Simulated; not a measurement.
# C5H4F6: single points with varied inputs

Aim: run C5H4F6 under a spread of inputs, and see what each costs and gives.

Computed with an electronic-structure code, Gaussian basis. Level: the settings change from run to run.

## Step 1: The geometry

The structure was relaxed beforehand with PBE0-D4 in a triple-zeta def2 set.

SMILES `F[C@@H]1[C@@H](F)[C@H](F)C(F)(F)[C@@H]1F`, 15 atoms, charge 0, spin multiplicity 1.

Atoms are counted from 1 here; the program's logs count them from 0.

Bond lengths: F1–C2 1.374 Å, C2–C3 1.538 Å, C2–C10 1.525 Å, C2–H12 1.093 Å, C3–F4 1.370 Å, C3–C5 1.528 Å, C3–H13 1.092 Å, C5–F6 1.354 Å, C5–C7 1.525 Å, C5–H14 1.097 Å, C7–F8 1.345 Å, C7–F9 1.348 Å, C7–C10 1.530 Å, C10–F11 1.362 Å, C10–H15 1.095 Å. Angles: F1–C2–C3 111.3°, F1–C2–C10 110.8°, F1–C2–H12 108.9°, C3–C2–C10 107.1°, C3–C2–H12 108.6°, C10–C2–H12 110.0°, C2–C3–F4 109.6°, C2–C3–C5 104.6°, C2–C3–H13 111.1°, F4–C3–C5 110.0°, F4–C3–H13 108.5°, C5–C3–H13 113.0°, C3–C5–F6 113.8°, C3–C5–C7 104.1°, C3–C5–H14 108.7°, F6–C5–C7 113.5°, F6–C5–H14 109.2°, C7–C5–H14 107.2° and more.

## Step 2: revPBE0/def2-TZVP

Set apart from the defaults: charge +1, multiplicity 2, atoms shaken by 0.15 Å, D3(BJ) with three-body dispersion.

File in.yaml:

```yaml
crystal:
  periodic: [false, false, false]
  atoms:
    - {symbol: F, position_ang: [1.543701, -0.940846, -1.720501]}
    - {symbol: C, position_ang: [0.296210, -0.831897, -0.926169]}
    - {symbol: C, position_ang: [-0.532677, 0.512903, -1.128932]}
    - {symbol: F, position_ang: [-1.813661, 0.196332, -1.605057]}
    - {symbol: C, position_ang: [-0.287977, 1.222347, -0.111964]}
    - {symbol: F, position_ang: [-1.330628, 2.023433, 0.471743]}
    - {symbol: C, position_ang: [-0.146363, 0.049592, 1.342725]}
    - {symbol: F, position_ang: [-1.567410, -0.329827, 1.705752]}
    - {symbol: F, position_ang: [0.338378, 0.723466, 2.265795]}
    - {symbol: C, position_ang: [0.650569, -0.889216, 0.796573]}
    - {symbol: F, position_ang: [0.586914, -1.848398, 1.060701]}
    - {symbol: H, position_ang: [-0.285051, -1.596133, -1.252931]}
    - {symbol: H, position_ang: [0.049000, 1.152009, -1.985039]}
    - {symbol: H, position_ang: [0.552290, 2.140808, 0.085774]}
    - {symbol: H, position_ang: [1.900279, -0.535261, 0.896751]}
basis:
  gaussian: {orbitals: def2-TZVP}
total_charge: 1
magnetization: {spin_polarized: true, initial_magnetization: 1}
hamiltonian: {xc: {name: revPBE0}, dispersion: d3bjatm}
output: {forces: true}
```

The run is started by

```sh
$ dft run in.yaml --threads 4 --pin off --events-out ev --progress --plain --max-ram 63488MiB --backend cuda --devices 0, --max-vram 37GiB
```

What it wrote, cut to the lines that bear on the results:

```text
Functional definition: revPBE0
  name "revPBE0"
  cite "Zhang & Yang, Phys. Rev. Lett. 80, 890 (1998) doi:10.1103/PhysRevLett.80.890"
  cite "Adamo & Barone, J. Chem. Phys. 110, 6158 (1999) doi:10.1063/1.478522"
  cite "Perdew, Burke & Ernzerhof, Phys. Rev. Lett. 77, 3865 (1996) doi:10.1103/PhysRevLett.77.3865"
[...]
2012 factors; their error is unknown
[...]
mean field -21527.72028663 eV, -791.1291285208 hartree, gradient 9.2e-6 eV, S^2 0.754138; 2 other end points of the search recorded, 0 dependent functions left out
[...]
reference -21527.72031894 eV, -791.1291297080 hartree; 44, 43 occupied and 321, 322 virtual orbitals, 2012 factors
Total energy: -21528.48593055 eV, -791.1572654157 hartree
Atom 0 at     1.543701    -0.940846    -1.720501 Å, force    -2.994692     0.660882     2.037725 eV/Å
Atom 1 at     0.296210    -0.831897    -0.926169 Å, force     4.857547     3.346507     0.319051 eV/Å
Atom 2 at    -0.532677     0.512903    -1.128932 Å, force    -0.773164    -5.903887   -11.536032 eV/Å
Atom 3 at    -1.813661     0.196332    -1.605057 Å, force     1.873060     0.890742     1.459071 eV/Å
Atom 4 at    -0.287977     1.222347    -0.111964 Å, force    -0.485161    11.493183    11.640698 eV/Å
Atom 5 at    -1.330628     2.023433     0.471743 Å, force     1.153081    -1.677028    -1.513819 eV/Å
Atom 6 at    -0.146363     0.049592     1.342725 Å, force    -8.187655     4.601515     2.927311 eV/Å
Atom 7 at    -1.567410    -0.329827     1.705752 Å, force     4.654829     0.870663    -1.549569 eV/Å
Atom 8 at     0.338378     0.723466     2.265795 Å, force     0.332025     1.657885     2.291859 eV/Å
Atom 9 at     0.650569    -0.889216     0.796573 Å, force     9.928224    34.196726   -18.160024 eV/Å
Atom 10 at     0.586914    -1.848398     1.060701 Å, force    -3.443499   -43.260144    13.251231 eV/Å
Atom 11 at    -0.285051    -1.596133    -1.252931 Å, force    -2.013463    -2.556520    -0.762010 eV/Å
Atom 12 at     0.049000     1.152009    -1.985039 Å, force    -1.029622    -1.431925     0.987394 eV/Å
Atom 13 at     0.552290     2.140808     0.085774 Å, force    -0.996828    -3.518987    -0.903154 eV/Å
Atom 14 at     1.900279    -0.535261     0.896751 Å, force    -2.874683     0.630388    -0.489732 eV/Å
Dipole moment:     0.603709     0.237853    -0.010792 e Å
```

Run time: 6.5 s. Hardware: 1 × H100 (card shared with other runs) with 4 threads of AMD EPYC 7R13, shared host; peak host memory 1 GiB.

Largest force 45.375 eV/Å, ⟨S²⟩ 0.754.

## Step 3: wB97X-V/6-31++G**

This run has atoms shaken by 0.08 Å, density fitting with def2-universal-jkfit.

File in.yaml:

```yaml
crystal:
  periodic: [false, false, false]
  atoms:
    - {symbol: F, position_ang: [1.346970, -0.915335, -1.715663]}
    - {symbol: C, position_ang: [0.388477, -0.917772, -0.769975]}
    - {symbol: C, position_ang: [-0.475610, 0.365984, -1.290636]}
    - {symbol: F, position_ang: [-1.705909, 0.050137, -1.248092]}
    - {symbol: C, position_ang: [-0.275518, 1.307191, 0.203886]}
    - {symbol: F, position_ang: [-1.528500, 2.100988, 0.552965]}
    - {symbol: C, position_ang: [-0.346175, 0.111035, 1.236055]}
    - {symbol: F, position_ang: [-1.427303, -0.513902, 1.596314]}
    - {symbol: F, position_ang: [0.296240, 0.714316, 2.366191]}
    - {symbol: C, position_ang: [0.646806, -0.945237, 0.518407]}
    - {symbol: F, position_ang: [0.676518, -2.117956, 1.063848]}
    - {symbol: H, position_ang: [-0.406607, -1.700416, -1.121477]}
    - {symbol: H, position_ang: [-0.144783, 1.073532, -1.944804]}
    - {symbol: H, position_ang: [0.648868, 1.909440, 0.080061]}
    - {symbol: H, position_ang: [1.714649, -0.479263, 0.618455]}
basis:
  gaussian: {orbitals: "6-31++G**", fitting: {mean_field: def2-universal-jkfit}}
hamiltonian: {xc: {name: wB97X-V}}
output: {forces: true}
```

The run is started by

```sh
$ dft run in.yaml --threads 4 --pin off --events-out ev --progress --plain --max-ram 63488MiB --backend cpu
```

What it wrote, cut to the lines that bear on the results:

```text
Functional definition: wB97X-V
  name "wB97X-V"
  cite "Mardirossian & Head-Gordon, Phys. Chem. Chem. Phys. 16, 9904 (2014) doi:10.1039/C3CP54374A"
  cite "Becke, J. Chem. Phys. 107, 8554 (1997) doi:10.1063/1.475007"
  cite "Vydrov & Van Voorhis, J. Chem. Phys. 133, 244103 (2010) doi:10.1063/1.3521275"
[...]
      + integral(e_c_pw_opposite_spin*poly(b97_u_opposite, cos0, cos1)) + vv10(b, c)
909 factors; integrals over basis functions are off by at most 2.3e-1 eV
909 factors; integrals over basis functions are off by at most 9.7e-6 eV
[...]
mean field -21541.13191661 eV, -791.6219968318 hartree, gradient 2.8e-5 eV, S^2 0.000000; 0 other end points of the search recorded, 0 dependent functions left out
[...]
reference -21541.13191231 eV, -791.6219966738 hartree; 44, 44 occupied and 189, 189 virtual orbitals, 909 factors
Total energy: -21541.13191231 eV, -791.6219966738 hartree
[...]
Atom 5 at    -1.528500     2.100988     0.552965 Å, force     3.128153    -1.194450    -1.275204 eV/Å
Atom 6 at    -0.346175     0.111035     1.236055 Å, force     5.417705     1.828592    -0.654990 eV/Å
Atom 7 at    -1.427303    -0.513902     1.596314 Å, force    -1.477648     0.353300     0.198975 eV/Å
Atom 8 at     0.296240     0.714316     2.366191 Å, force    -0.933260    -1.488366    -0.382873 eV/Å
Atom 9 at     0.646806    -0.945237     0.518407 Å, force     4.085514     5.281465     7.796748 eV/Å
Atom 10 at     0.676518    -2.117956     1.063848 Å, force    -0.300644    -3.643744     1.813211 eV/Å
Atom 11 at    -0.406607    -1.700416    -1.121477 Å, force     1.565455     0.492989     0.998875 eV/Å
Atom 12 at    -0.144783     1.073532    -1.944804 Å, force     0.929053     1.033976    -3.242459 eV/Å
Atom 13 at     0.648868     1.909440     0.080061 Å, force    -0.650485    -0.135334     1.056821 eV/Å
Atom 14 at     1.714649    -0.479263     0.618455 Å, force    -1.476601    -0.449187     0.264686 eV/Å
Dipole moment:     0.410471     0.021279    -0.502705 e Å
```

Wall time 11 s (4 threads of AMD EPYC 7R13, shared host); peak memory 1.2 GiB.

Largest force 14.312 eV/Å, dipole 3.12 D.

## Step 4: BHLYP/cc-pVDZ

This run has atoms shaken by 0.08 Å, D3(BJ) dispersion.

File in.yaml:

```yaml
crystal:
  periodic: [false, false, false]
  atoms:
    - {symbol: F, position_ang: [1.478753, -0.856694, -1.860525]}
    - {symbol: C, position_ang: [0.379757, -0.873246, -0.892547]}
    - {symbol: C, position_ang: [-0.397338, 0.516256, -1.139958]}
    - {symbol: F, position_ang: [-1.839711, 0.123304, -1.492674]}
    - {symbol: C, position_ang: [-0.398834, 1.085060, 0.049390]}
    - {symbol: F, position_ang: [-1.382302, 2.189988, 0.490032]}
    - {symbol: C, position_ang: [-0.218763, 0.052593, 1.183870]}
    - {symbol: F, position_ang: [-1.453785, -0.511150, 1.404712]}
    - {symbol: F, position_ang: [0.331623, 0.671220, 2.394259]}
    - {symbol: C, position_ang: [0.898366, -0.988535, 0.648453]}
    - {symbol: F, position_ang: [0.606591, -2.077653, 1.059558]}
    - {symbol: H, position_ang: [-0.365533, -1.685152, -1.130037]}
    - {symbol: H, position_ang: [-0.244148, 1.107091, -1.882885]}
    - {symbol: H, position_ang: [0.593995, 1.597738, 0.029352]}
    - {symbol: H, position_ang: [1.783063, -0.512770, 0.600450]}
basis:
  gaussian: {orbitals: cc-pVDZ}
hamiltonian: {xc: {name: BHLYP}, dispersion: d3bj}
output: {forces: true}
```

Launched as before.

What it wrote, cut to the lines that bear on the results:

```text
Functional definition: BHLYP
  name "BHLYP"
  cite "Becke, J. Chem. Phys. 98, 1372 (1993) doi:10.1063/1.464304"
  cite "Becke, Phys. Rev. A 38, 3098 (1988) doi:10.1103/PhysRevA.38.3098"
  cite "Lee, Yang & Parr, Phys. Rev. B 37, 785 (1988) doi:10.1103/PhysRevB.37.785"
[...]
1597 factors; integrals over basis functions are off by at most 9.8e-4 eV
[...]
mean field -21537.94180898 eV, -791.5047625386 hartree, gradient 5.2e-5 eV, S^2 0.000000; 0 other end points of the search recorded, 0 dependent functions left out
[...]
reference -21537.94194591 eV, -791.5047675707 hartree; 44, 44 occupied and 130, 130 virtual orbitals, 1597 factors
Total energy: -21538.40386027 eV, -791.5217426103 hartree
Atom 0 at     1.478753    -0.856694    -1.860525 Å, force    -1.860559    -0.502069     1.991596 eV/Å
[...]
Atom 5 at    -1.382302     2.189988     0.490032 Å, force     2.606463    -3.387576    -1.809357 eV/Å
Atom 6 at    -0.218763     0.052593     1.183870 Å, force     0.656569     1.537822     1.352439 eV/Å
Atom 7 at    -1.453785    -0.511150     1.404712 Å, force     2.294071     0.265008     0.443580 eV/Å
Atom 8 at     0.331623     0.671220     2.394259 Å, force    -1.964069    -1.439697    -2.724939 eV/Å
Atom 9 at     0.898366    -0.988535     0.648453 Å, force    -7.004308     8.593824    -6.189964 eV/Å
Atom 10 at     0.606591    -2.077653     1.059558 Å, force    -0.147743    -8.766897     3.813787 eV/Å
Atom 11 at    -0.365533    -1.685152    -1.130037 Å, force     0.998295     0.758117     0.138114 eV/Å
Atom 12 at    -0.244148     1.107091    -1.882885 Å, force     2.027886     3.395678    -5.308667 eV/Å
Atom 13 at     0.593995     1.597738     0.029352 Å, force    -0.507682     0.157598     0.479402 eV/Å
Atom 14 at     1.783063    -0.512770     0.600450 Å, force     4.082007     0.744844     1.055742 eV/Å
Dipole moment:     0.707841    -0.190293    -0.180471 e Å
```

It took 3.6 s on 4 threads of AMD EPYC 7R13, shared host; peak memory 0.6 GiB.

Largest force 12.698 eV/Å, dipole 3.63 D.

## Step 5: B2PLYP/ANO-RCC-VTZP

Options: charge +1, multiplicity 2, the search for lower states set to off.

File in.yaml:

```yaml
crystal:
  periodic: [false, false, false]
  atoms:
    - {symbol: F, position_ang: [1.438819, -0.915416, -1.717592]}
    - {symbol: C, position_ang: [0.336097, -0.853640, -0.899630]}
    - {symbol: C, position_ang: [-0.461807, 0.440335, -1.132466]}
    - {symbol: F, position_ang: [-1.776283, 0.133335, -1.366888]}
    - {symbol: C, position_ang: [-0.331666, 1.214447, 0.177966]}
    - {symbol: F, position_ang: [-1.352993, 2.073006, 0.409647]}
    - {symbol: C, position_ang: [-0.197161, 0.127845, 1.239978]}
    - {symbol: F, position_ang: [-1.385332, -0.448719, 1.496332]}
    - {symbol: F, position_ang: [0.288027, 0.598790, 2.405983]}
    - {symbol: C, position_ang: [0.748355, -0.869138, 0.568050]}
    - {symbol: F, position_ang: [0.674365, -2.109179, 1.125561]}
    - {symbol: H, position_ang: [-0.312976, -1.706715, -1.114718]}
    - {symbol: H, position_ang: [-0.076577, 0.990867, -1.992896]}
    - {symbol: H, position_ang: [0.612530, 1.773330, 0.164841]}
    - {symbol: H, position_ang: [1.774804, -0.500049, 0.665133]}
basis:
  gaussian: {orbitals: ANO-RCC-VTZP}
total_charge: 1
magnetization: {spin_polarized: true, initial_magnetization: 1}
hamiltonian: {xc: {name: B2PLYP}}
scf: {lower_state_search: off}
```

The run is started by

```sh
$ dft run in.yaml --threads 4 --pin off --events-out ev --progress --plain --max-ram 63488MiB --backend cuda --devices 0, --max-vram 37GiB
```

What it wrote, cut to the lines that bear on the results:

```text
Functional definition: B2PLYP
  name "B2PLYP"
  cite "Grimme, J. Chem. Phys. 124, 034108 (2006) doi:10.1063/1.2148954"
  cite "Becke, Phys. Rev. A 38, 3098 (1988) doi:10.1103/PhysRevA.38.3098"
  cite "Lee, Yang & Parr, Phys. Rev. B 37, 785 (1988) doi:10.1103/PhysRevB.37.785"
[...]
2315 factors; integrals over basis functions are off by at most 9.7e-4 eV
[...]
mean field -21531.71220247 eV, -791.2758287221 hartree, gradient 8.3e-6 eV, S^2 0.757229; 0 other end points of the search recorded, 0 dependent functions left out
11 core orbitals not correlated: weight in the atoms' cores, before any rotation towards them, 1.000 or more for the frozen orbitals, at most 0.000 for the correlated occupied ones
reference -21531.71241725 eV, -791.2758366153 hartree; 33, 32 occupied and 342, 343 virtual orbitals, 2315 factors
second order -76.08018997 eV of doubles, -0.00000000 eV of singles
Total energy: -21552.25406855 eV, -792.0307283766 hartree
Relativity: scalar
Checks for a lower state left out: stability, starts, cluster_reference, orbital_swaps, neighbouring_geometries, increment
```

It took 10 s on 1 × H100 (card shared with other runs) with 4 threads of AMD EPYC 7R13, shared host; peak host memory 2.4 GiB.

⟨S²⟩ 0.757.

## Step 6: B2GP-PLYP/6-31++G**

Options: unrestricted orbitals, density fitting with cc-pVTZ-jkfit.

in.yaml, as its differences from that of step 5:

```diff
@@ -19,6 +19,5 @@
 basis:
-  gaussian: {orbitals: ANO-RCC-VTZP}
-total_charge: 1
-magnetization: {spin_polarized: true, initial_magnetization: 1}
-hamiltonian: {xc: {name: B2PLYP}}
-scf: {lower_state_search: off}
+  gaussian: {orbitals: "6-31++G**", fitting: {mean_field: cc-pVTZ-jkfit}}
+magnetization: {spin_polarized: true, initial_magnetization: 0}
+hamiltonian: {xc: {name: B2GP-PLYP}}
+output: {forces: true}
```

The run is started by

```sh
$ dft run in.yaml --threads 4 --pin off --events-out ev --progress --plain --max-ram 63488MiB --backend cpu
```

What it wrote, cut to the lines that bear on the results:

```text
Functional definition: B2GP-PLYP
  name "B2GP-PLYP"
  cite "Karton, Tarnopolsky, Lamère, Schatz & Martin, J. Phys. Chem. A 112, 12868 (2008) doi:10.1021/jp801805p"
  cite "Becke, Phys. Rev. A 38, 3098 (1988) doi:10.1103/PhysRevA.38.3098"
  cite "Lee, Yang & Parr, Phys. Rev. B 37, 785 (1988) doi:10.1103/PhysRevB.37.785"
[...]
989 factors; integrals over basis functions are off by at most 1.4e-1 eV
[...]
mean field -21509.70576529 eV, -790.4671070721 hartree, gradient 2.6e-6 eV, S^2 0.000000; 0 other end points of the search recorded, 0 dependent functions left out
11 core orbitals not correlated: weight in the atoms' cores, before any rotation towards them, 1.000 or more for the frozen orbitals, at most 0.000 for the correlated occupied ones
reference -21509.70593964 eV, -790.4671134794 hartree; 33, 33 occupied and 189, 189 virtual orbitals, 989 factors
[...]
Atom 5 at    -1.352993     2.073006     0.409647 Å, force    -0.478700     0.385869     0.108621 eV/Å
Atom 6 at    -0.197161     0.127845     1.239978 Å, force     0.263556     0.036927    -0.529218 eV/Å
Atom 7 at    -1.385332    -0.448719     1.496332 Å, force    -0.523467    -0.261881     0.061251 eV/Å
Atom 8 at     0.288027     0.598790     2.405983 Å, force     0.241533     0.221781     0.529391 eV/Å
Atom 9 at     0.748355    -0.869138     0.568050 Å, force     0.299335     0.600227    -0.142792 eV/Å
Atom 10 at     0.674365    -2.109179     1.125561 Å, force    -0.051150    -0.563156     0.246053 eV/Å
Atom 11 at    -0.312976    -1.706715    -1.114718 Å, force     0.091353     0.056270    -0.005033 eV/Å
Atom 12 at    -0.076577     0.990867    -1.992896 Å, force    -0.066448    -0.042370     0.066784 eV/Å
Atom 13 at     0.612530     1.773330     0.164841 Å, force    -0.103334    -0.027532     0.009334 eV/Å
Atom 14 at     1.774804    -0.500049     0.665133 Å, force    -0.083825    -0.063243     0.015152 eV/Å
Dipole moment:     0.485772     0.211360    -0.336569 e Å
```

Wall time 28 s (4 threads of AMD EPYC 7R13, shared host); peak memory 1.2 GiB.

Largest force 0.824 eV/Å, dipole 3.01 D, ⟨S²⟩ 0.000.

## Step 7: PBE0-DH/def2-SVPD

Set apart from the defaults: high accuracy.

in.yaml, as its differences from that of step 6:

```diff
@@ -19,5 +19,5 @@
 basis:
-  gaussian: {orbitals: "6-31++G**", fitting: {mean_field: cc-pVTZ-jkfit}}
-magnetization: {spin_polarized: true, initial_magnetization: 0}
-hamiltonian: {xc: {name: B2GP-PLYP}}
+  gaussian: {orbitals: def2-SVPD}
+hamiltonian: {xc: {name: PBE0-DH}}
+accuracy: high
 output: {forces: true}
```

The command is unchanged.

What it wrote, cut to the lines that bear on the results:

```text
Functional definition: PBE0-DH
  name "PBE0-DH"
  cite "Brémond & Adamo, J. Chem. Phys. 135, 024106 (2011) doi:10.1063/1.3604569"
  cite "Perdew, Burke & Ernzerhof, Phys. Rev. Lett. 77, 3865 (1996) doi:10.1103/PhysRevLett.77.3865"
[...]
5499 factors; integrals over basis functions are off by at most 3.1e-9 eV
[...]
mean field -21504.80509671 eV, -790.2870108235 hartree, gradient 5.7e-8 eV, S^2 0.000000; 0 other end points of the search recorded, 0 dependent functions left out
11 core orbitals not correlated: weight in the atoms' cores, before any rotation towards them, 1.000 or more for the frozen orbitals, at most 0.000 for the correlated occupied ones
reference -21504.80509908 eV, -790.2870109109 hartree; 33, 33 occupied and 226, 226 virtual orbitals, 5499 factors
second order -61.03742648 eV of doubles, -0.00000000 eV of singles
[...]
Atom 5 at    -1.352993     2.073006     0.409647 Å, force     0.206841    -0.200700    -0.046754 eV/Å
Atom 6 at    -0.197161     0.127845     1.239978 Å, force    -0.133600    -0.030235     0.241550 eV/Å
Atom 7 at    -1.385332    -0.448719     1.496332 Å, force     0.284302     0.131129    -0.091211 eV/Å
Atom 8 at     0.288027     0.598790     2.405983 Å, force    -0.094547    -0.101609    -0.270630 eV/Å
Atom 9 at     0.748355    -0.869138     0.568050 Å, force    -0.118379    -0.194478     0.085796 eV/Å
Atom 10 at     0.674365    -2.109179     1.125561 Å, force    -0.009797     0.255464    -0.109018 eV/Å
Atom 11 at    -0.312976    -1.706715    -1.114718 Å, force    -0.040441    -0.065448    -0.010786 eV/Å
Atom 12 at    -0.076577     0.990867    -1.992896 Å, force     0.018643     0.039809    -0.065083 eV/Å
Atom 13 at     0.612530     1.773330     0.164841 Å, force     0.062917     0.042825     0.010383 eV/Å
Atom 14 at     1.774804    -0.500049     0.665133 Å, force     0.072063     0.029560     0.010894 eV/Å
Dipole moment:     0.476590     0.206151    -0.332184 e Å
```

It took 85 s on 4 threads of AMD EPYC 7R13, shared host; peak memory 3.1 GiB.

Largest force 0.326 eV/Å, dipole 2.96 D.

## Step 8: B3LYP5/ANO-RCC-VTZP

in.yaml, as its differences from that of step 7:

```diff
@@ -19,5 +19,4 @@
 basis:
-  gaussian: {orbitals: def2-SVPD}
-hamiltonian: {xc: {name: PBE0-DH}}
-accuracy: high
+  gaussian: {orbitals: ANO-RCC-VTZP}
+hamiltonian: {xc: {name: B3LYP5}}
 output: {forces: true}
```

The run is started by

```sh
$ dft run in.yaml --threads 4 --pin off --events-out ev --progress --plain --max-ram 63488MiB --backend cuda --devices 0, --max-vram 37GiB
```

What it wrote, cut to the lines that bear on the results:

```text
Functional definition: B3LYP5
  name "B3LYP5"
  cite "Stephens, Devlin, Chabalowski & Frisch, J. Phys. Chem. 98, 11623 (1994) doi:10.1021/j100096a001"
  cite "Becke, Phys. Rev. A 38, 3098 (1988) doi:10.1103/PhysRevA.38.3098"
  cite "Lee, Yang & Parr, Phys. Rev. B 37, 785 (1988) doi:10.1103/PhysRevB.37.785"
  cite "Vosko, Wilk & Nusair, Can. J. Phys. 58, 1200 (1980) doi:10.1139/p80-159"
[...]
2569 factors; their error is unknown
[...]
mean field -21568.01956073 eV, -792.6100995282 hartree, gradient 3.8e-5 eV, S^2 0.000000; 0 other end points of the search recorded, 0 dependent functions left out
[...]
reference -21568.01993339 eV, -792.6101132230 hartree; 44, 44 occupied and 342, 342 virtual orbitals, 2569 factors
Total energy: -21568.01993339 eV, -792.6101132230 hartree
Relativity: scalar
[...]
Atom 5 at    -1.352993     2.073006     0.409647 Å, force    -0.303783     0.293971     0.078380 eV/Å
Atom 6 at    -0.197161     0.127845     1.239978 Å, force     0.122449     0.032423    -0.147593 eV/Å
Atom 7 at    -1.385332    -0.448719     1.496332 Å, force    -0.391513    -0.181565     0.114674 eV/Å
Atom 8 at     0.288027     0.598790     2.405983 Å, force     0.149937     0.150666     0.384575 eV/Å
Atom 9 at     0.748355    -0.869138     0.568050 Å, force     0.287601     0.241925    -0.048647 eV/Å
Atom 10 at     0.674365    -2.109179     1.125561 Å, force     0.005627    -0.394502     0.180378 eV/Å
Atom 11 at    -0.312976    -1.706715    -1.114718 Å, force     0.073061     0.045878    -0.008330 eV/Å
Atom 12 at    -0.076577     0.990867    -1.992896 Å, force    -0.051013    -0.032755     0.054037 eV/Å
Atom 13 at     0.612530     1.773330     0.164841 Å, force    -0.083232     0.001544     0.001424 eV/Å
Atom 14 at     1.774804    -0.500049     0.665133 Å, force    -0.059940    -0.056641     0.011083 eV/Å
Dipole moment:     0.458559     0.200251    -0.322569 e Å
```

It took 8 s on 1 × H100 (card shared with other runs) with 4 threads of AMD EPYC 7R13, shared host; peak host memory 1.6 GiB.

Largest force 0.453 eV/Å, dipole 2.86 D.

[end of part 1 of 2]
